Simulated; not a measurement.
# CH7BN2: a spread of methods and bases, part 2 of 2

Gaussian basis; the settings change from run to run.

## 6. r2SCAN0/def2-SVP

Options: D3(BJ) with three-body dispersion.

Contents of in.yaml:

```yaml
crystal:
  periodic: [false, false, false]
  atoms:
    - {symbol: C, position_ang: [-0.975326, 1.395698, 0.291533]}
    - {symbol: N, position_ang: [-0.539200, 0.079663, -0.097713]}
    - {symbol: B, position_ang: [0.769178, -0.421893, 0.029627]}
    - {symbol: N, position_ang: [1.134567, -1.724747, -0.372091]}
    - {symbol: H, position_ang: [-1.363927, 1.971520, -0.556369]}
    - {symbol: H, position_ang: [-1.755548, 1.363355, 1.060761]}
    - {symbol: H, position_ang: [-0.127048, 1.943709, 0.703059]}
    - {symbol: H, position_ang: [-1.266702, -0.496427, -0.490094]}
    - {symbol: H, position_ang: [1.611956, 0.291425, 0.501346]}
    - {symbol: H, position_ang: [0.504799, -2.395281, -0.776255]}
    - {symbol: H, position_ang: [2.072552, -2.064019, -0.273103]}
basis:
  gaussian: {orbitals: def2-SVP}
hamiltonian: {xc: {name: r2SCAN0}, dispersion: d3bjatm}
```

On the command line:

```bash
$ dft run in.yaml --threads 2 --pin off --events-out ev --progress --plain --max-ram 4352MiB
```

Standard output (excerpt; [...] marks lines left out):

```text
Functional definition: r2SCAN0
  name "r2SCAN0"
  cite "Bursch, Neugebauer, Ehlert & Grimme, J. Chem. Phys. 156, 134105 (2022) doi:10.1063/5.0086040"
  cite "Furness, Kaplan, Ning, Perdew & Sun, J. Phys. Chem. Lett. 11, 8208 (2020) doi:10.1021/acs.jpclett.0c02405"
  cite "Furness, Kaplan, Ning, Perdew & Sun, J. Phys. Chem. Lett. 11, 9248 (2020) doi:10.1021/acs.jpclett.0c03077"
  parent r2scan
[...]
1062 factors; their error is unknown
[...]
mean field -4802.56780698 eV, -176.4911116091 hartree, gradient 1.6e-5 eV, S^2 0.000000; 0 other end points of the search recorded, 0 dependent functions left out
reference -4802.56781494 eV, -176.4911119016 hartree; 16, 16 occupied and 75, 75 virtual orbitals, 1062 factors
Total energy: -4802.61989401 eV, -176.4930257721 hartree
```

Run time: 2.4 s. Hardware: 2 threads of Arm Neoverse V1, shared host.

## 7. wB97/def2-TZVP

Edit in.yaml of step 6 so:

```diff
@@ -15,3 +15,3 @@
 basis:
-  gaussian: {orbitals: def2-SVP}
-hamiltonian: {xc: {name: r2SCAN0}, dispersion: d3bjatm}
+  gaussian: {orbitals: def2-TZVP}
+hamiltonian: {xc: {name: wB97}}
```

Same command.

Standard output (excerpt; [...] marks lines left out):

```text
Functional definition: wB97
  name "wB97"
  cite "Chai & Head-Gordon, J. Chem. Phys. 128, 084106 (2008) doi:10.1063/1.2834918"
  cite "Becke, J. Chem. Phys. 107, 8554 (1997) doi:10.1063/1.475007"
[...]
  # The coefficients of nought are those of the uniform gas.
[...]
      + integral(e_c_pw_opposite_spin*poly(b97_u_opposite, 1, cos1, cos2, cos3, cos4))
967 factors; their error is unknown
358 factors; integrals over basis functions are off by at most 2.4e-5 eV
[...]
mean field -4810.42536976 eV, -176.7798717152 hartree, gradient 2.4e-5 eV, S^2 0.000000; 0 other end points of the search recorded, 0 dependent functions left out
reference -4810.42535891 eV, -176.7798713164 hartree; 16, 16 occupied and 150, 150 virtual orbitals, 967 factors
Total energy: -4810.42535891 eV, -176.7798713164 hartree
```

It took 6 s on 2 threads of Arm Neoverse V1, shared host.

## 8. B3LYP5/ANO-RCC-VTZP

Options: atoms shaken by 0.08 Å, density fitting with cc-pVTZ-jkfit.

Contents of in.yaml:

```yaml
crystal:
  periodic: [false, false, false]
  atoms:
    - {symbol: C, position_ang: [-0.929441, 1.329766, 0.226853]}
    - {symbol: N, position_ang: [-0.656423, 0.095674, -0.110404]}
    - {symbol: B, position_ang: [0.881893, -0.317384, 0.039712]}
    - {symbol: N, position_ang: [1.148994, -1.698650, -0.395748]}
    - {symbol: H, position_ang: [-1.295041, 2.005868, -0.550990]}
    - {symbol: H, position_ang: [-1.719824, 1.354510, 1.086204]}
    - {symbol: H, position_ang: [-0.186874, 1.844831, 0.677465]}
    - {symbol: H, position_ang: [-1.163093, -0.545964, -0.372996]}
    - {symbol: H, position_ang: [1.590713, 0.246536, 0.502869]}
    - {symbol: H, position_ang: [0.621579, -2.360352, -0.860973]}
    - {symbol: H, position_ang: [2.173823, -2.251737, -0.281776]}
basis:
  gaussian: {orbitals: ANO-RCC-VTZP, fitting: {mean_field: cc-pVTZ-jkfit}}
hamiltonian: {xc: {name: B3LYP5}}
output: {forces: true}
```

Same command.

Standard output (excerpt; [...] marks lines left out):

```text
Functional definition: B3LYP5
  name "B3LYP5"
  cite "Stephens, Devlin, Chabalowski & Frisch, J. Phys. Chem. 98, 11623 (1994) doi:10.1021/j100096a001"
  cite "Becke, Phys. Rev. A 38, 3098 (1988) doi:10.1103/PhysRevA.38.3098"
  cite "Lee, Yang & Parr, Phys. Rev. B 37, 785 (1988) doi:10.1103/PhysRevB.37.785"
  cite "Vosko, Wilk & Nusair, Can. J. Phys. 58, 1200 (1980) doi:10.1139/p80-159"
[...]
526 factors; integrals over basis functions are off by at most 4.1e-1 eV
[...]
mean field -4808.00444741 eV, -176.6909044599 hartree, gradient 3.9e-5 eV, S^2 0.000000; 0 other end points of the search recorded, 0 dependent functions left out
[...]
reference -4808.00475231 eV, -176.6909156646 hartree; 16, 16 occupied and 202, 202 virtual orbitals, 526 factors
Total energy: -4808.00475231 eV, -176.6909156646 hartree
Relativity: scalar
[...]
Atom 1 at    -0.656423     0.095674    -0.110404 Å, force    13.833636     2.028858     2.259163 eV/Å
Atom 2 at     0.881893    -0.317384     0.039712 Å, force    -8.178876    -6.043970    -4.006307 eV/Å
Atom 3 at     1.148994    -1.698650    -0.395748 Å, force     5.504190     0.435065     1.845416 eV/Å
Atom 4 at    -1.295041     2.005868    -0.550990 Å, force    -0.314140     0.063347    -0.303654 eV/Å
Atom 5 at    -1.719824     1.354510     1.086204 Å, force     0.520503     0.322931    -1.196722 eV/Å
Atom 6 at    -0.186874     1.844831     0.677465 Å, force     2.902392     1.326044     1.199118 eV/Å
Atom 7 at    -1.163093    -0.545964    -0.372996 Å, force    -7.072738    -7.406448    -3.289678 eV/Å
Atom 8 at     1.590713     0.246536     0.502869 Å, force     4.293070     3.782041     2.710872 eV/Å
Atom 9 at     0.621579    -2.360352    -0.860973 Å, force    -1.842298    -0.865679    -0.994448 eV/Å
Atom 10 at     2.173823    -2.251737    -0.281776 Å, force    -3.577300     2.615598    -0.165026 eV/Å
Dipole moment:     0.088621    -0.279866    -0.097638 e Å
```

Run time: 8.5 s. Hardware: 2 threads of Arm Neoverse V1, shared host.

Largest force 14.163 eV/Å, dipole 1.49 D.

## 9. RPBE/def2-TZVPP

Set apart from the defaults: D3(BJ) dispersion.

Contents of in.yaml:

```yaml
crystal:
  periodic: [false, false, false]
  atoms:
    - {symbol: C, position_ang: [-0.975326, 1.395698, 0.291533]}
    - {symbol: N, position_ang: [-0.539200, 0.079663, -0.097713]}
    - {symbol: B, position_ang: [0.769178, -0.421893, 0.029627]}
    - {symbol: N, position_ang: [1.134567, -1.724747, -0.372091]}
    - {symbol: H, position_ang: [-1.363927, 1.971520, -0.556369]}
    - {symbol: H, position_ang: [-1.755548, 1.363355, 1.060761]}
    - {symbol: H, position_ang: [-0.127048, 1.943709, 0.703059]}
    - {symbol: H, position_ang: [-1.266702, -0.496427, -0.490094]}
    - {symbol: H, position_ang: [1.611956, 0.291425, 0.501346]}
    - {symbol: H, position_ang: [0.504799, -2.395281, -0.776255]}
    - {symbol: H, position_ang: [2.072552, -2.064019, -0.273103]}
basis:
  gaussian: {orbitals: def2-TZVPP}
hamiltonian: {xc: {name: RPBE}, dispersion: d3bj}
output: {forces: true}
```

Same command.

Standard output (excerpt; [...] marks lines left out):

```text
Functional definition: RPBE
  name "RPBE"
  cite "Hammer, Hansen & Nørskov, Phys. Rev. B 59, 7413 (1999) doi:10.1103/PhysRevB.59.7413"
  cite "Perdew, Burke & Ernzerhof, Phys. Rev. Lett. 77, 3865 (1996) doi:10.1103/PhysRevLett.77.3865"
[...]
1072 factors; their error is unknown
[...]
mean field -4811.59014483 eV, -176.8226764097 hartree, gradient 2.4e-5 eV, S^2 0.000000; 0 other end points of the search recorded, 0 dependent functions left out
[...]
reference -4811.59018817 eV, -176.8226780022 hartree; 16, 16 occupied and 206, 206 virtual orbitals, 1072 factors
Total energy: -4812.43216957 eV, -176.8536202481 hartree
Atom 0 at    -0.975326     1.395698     0.291533 Å, force    -0.065702     0.212288     0.064109 eV/Å
Atom 1 at    -0.539200     0.079663    -0.097713 Å, force    -0.037621    -0.075746    -0.037502 eV/Å
Atom 2 at     0.769178    -0.421893     0.029627 Å, force     0.227964     0.222774     0.138606 eV/Å
Atom 3 at     1.134567    -1.724747    -0.372091 Å, force     0.049944    -0.117278    -0.031973 eV/Å
Atom 4 at    -1.363927     1.971520    -0.556369 Å, force    -0.098377     0.140013    -0.189862 eV/Å
Atom 5 at    -1.755548     1.363355     1.060761 Å, force    -0.186632     0.003050     0.174658 eV/Å
Atom 6 at    -0.127048     1.943709     0.703059 Å, force     0.178802     0.101388     0.081364 eV/Å
Atom 7 at    -1.266702    -0.496427    -0.490094 Å, force    -0.250991    -0.194989    -0.133994 eV/Å
Atom 8 at     1.611956     0.291425     0.501346 Å, force     0.086678     0.077206     0.050031 eV/Å
Atom 9 at     0.504799    -2.395281    -0.776255 Å, force    -0.216714    -0.239579    -0.142437 eV/Å
Atom 10 at     2.072552    -2.064019    -0.273103 Å, force     0.312648    -0.129126     0.027000 eV/Å
Dipole moment:    -0.193035    -0.199372    -0.121604 e Å
```

It took 3.4 s on 2 threads of Arm Neoverse V1, shared host.

Largest force 0.353 eV/Å, dipole 1.46 D.

## 10. B97/def2-TZVP

Edit in.yaml of step 9 so:

```diff
@@ -15,4 +15,4 @@
 basis:
-  gaussian: {orbitals: def2-TZVPP}
-hamiltonian: {xc: {name: RPBE}, dispersion: d3bj}
+  gaussian: {orbitals: def2-TZVP}
+hamiltonian: {xc: {name: B97}}
 output: {forces: true}
```

Same command.

Standard output (excerpt; [...] marks lines left out):

```text
Functional definition: B97
  name "B97"
  cite "Becke, J. Chem. Phys. 107, 8554 (1997) doi:10.1063/1.475007"
[...]
      + integral(e_c_pw_opposite_spin*poly(b97_u_opposite, cos0, cos1, cos2))
967 factors; their error is unknown
[...]
mean field -4809.91018834 eV, -176.7609391471 hartree, gradient 3.2e-5 eV, S^2 0.000000; 0 other end points of the search recorded, 0 dependent functions left out
[...]
reference -4809.91021515 eV, -176.7609401325 hartree; 16, 16 occupied and 150, 150 virtual orbitals, 967 factors
Total energy: -4809.91021515 eV, -176.7609401325 hartree
Atom 0 at    -0.975326     1.395698     0.291533 Å, force    -0.087994     0.256913     0.075511 eV/Å
Atom 1 at    -0.539200     0.079663    -0.097713 Å, force    -0.033068    -0.132789    -0.057939 eV/Å
Atom 2 at     0.769178    -0.421893     0.029627 Å, force     0.162881     0.109271     0.080188 eV/Å
Atom 3 at     1.134567    -1.724747    -0.372091 Å, force     0.054502    -0.113228    -0.029290 eV/Å
Atom 4 at    -1.363927     1.971520    -0.556369 Å, force    -0.028465     0.036718    -0.041942 eV/Å
Atom 5 at    -1.755548     1.363355     1.060761 Å, force    -0.048171     0.006207     0.039551 eV/Å
Atom 6 at    -0.127048     1.943709     0.703059 Å, force     0.023492     0.034694     0.018682 eV/Å
Atom 7 at    -1.266702    -0.496427    -0.490094 Å, force    -0.075154    -0.054910    -0.038838 eV/Å
Atom 8 at     1.611956     0.291425     0.501346 Å, force    -0.004552    -0.019711    -0.008433 eV/Å
Atom 9 at     0.504799    -2.395281    -0.776255 Å, force    -0.046698    -0.075279    -0.039615 eV/Å
Atom 10 at     2.072552    -2.064019    -0.273103 Å, force     0.083226    -0.047886     0.002125 eV/Å
Dipole moment:    -0.192072    -0.192806    -0.118906 e Å
```

It took 6.5 s on 2 threads of Arm Neoverse V1, shared host.

Largest force 0.282 eV/Å, dipole 1.43 D.

## 11. All runs side by side

| level | charge | multiplicity | geometry | functions | energy (eV) | time |
| --- | --- | --- | --- | --- | --- | --- |
| B2GP-PLYP/6-31G | -1 | 2 | scaled | 50 | -4793.046 | 7 s |
| PBE0/def2-mTZVP | 0 | 1 | shaken, point charge | 97 | -4805.315 | 4.3 s |
| revPBE0/aug-pcseg-2 | 0 | 1 | shaken | 345 | -4809.265 | 5.5 s |
| r2SCAN0/aug-cc-pVTZ | 0 | 1 | relaxed | 345 | -4808.085 | 18 s |
| r2SCAN0/def2-SVP | 0 | 1 | relaxed | 91 | -4802.620 | 2.4 s |
| wB97/def2-TZVP | 0 | 1 | relaxed | 166 | -4810.425 | 6 s |
| B3LYP5/ANO-RCC-VTZP | 0 | 1 | shaken | 218 | -4808.005 | 8.5 s |
| RPBE/def2-TZVPP | 0 | 1 | relaxed | 222 | -4812.432 | 3.4 s |
| B97/def2-TZVP | 0 | 1 | relaxed | 166 | -4809.910 | 6.5 s |

## 12. Summary of results

What follows sums up all 2 parts.

| quantity | value |
| --- | --- |
| runs | 9 |
| quickest | r2SCAN0/def2-SVP, 2.4 s |
| slowest | r2SCAN0/aug-cc-pVTZ, 18 s |
| spread of total energies, same state and geometry | 9.8 eV |
| dipole, same state and geometry | 1.35 to 1.46 D |

r2SCAN0/aug-cc-pVTZ took 7 times as long as r2SCAN0/def2-SVP. The jobs differ in tasks and options as well as level. Total energies at one charge and spin differ by 10 eV between levels, so only differences within one level mean anything. At the PBE0-D4/def2-TZVP geometry and in the same state, runs without warnings or point charges leave forces up to 0.35 eV/Å (RPBE/def2-TZVPP), against 14.2 eV/Å where the atoms were moved. At that geometry and state the dipole changes by 8 % between the lowest and highest value.
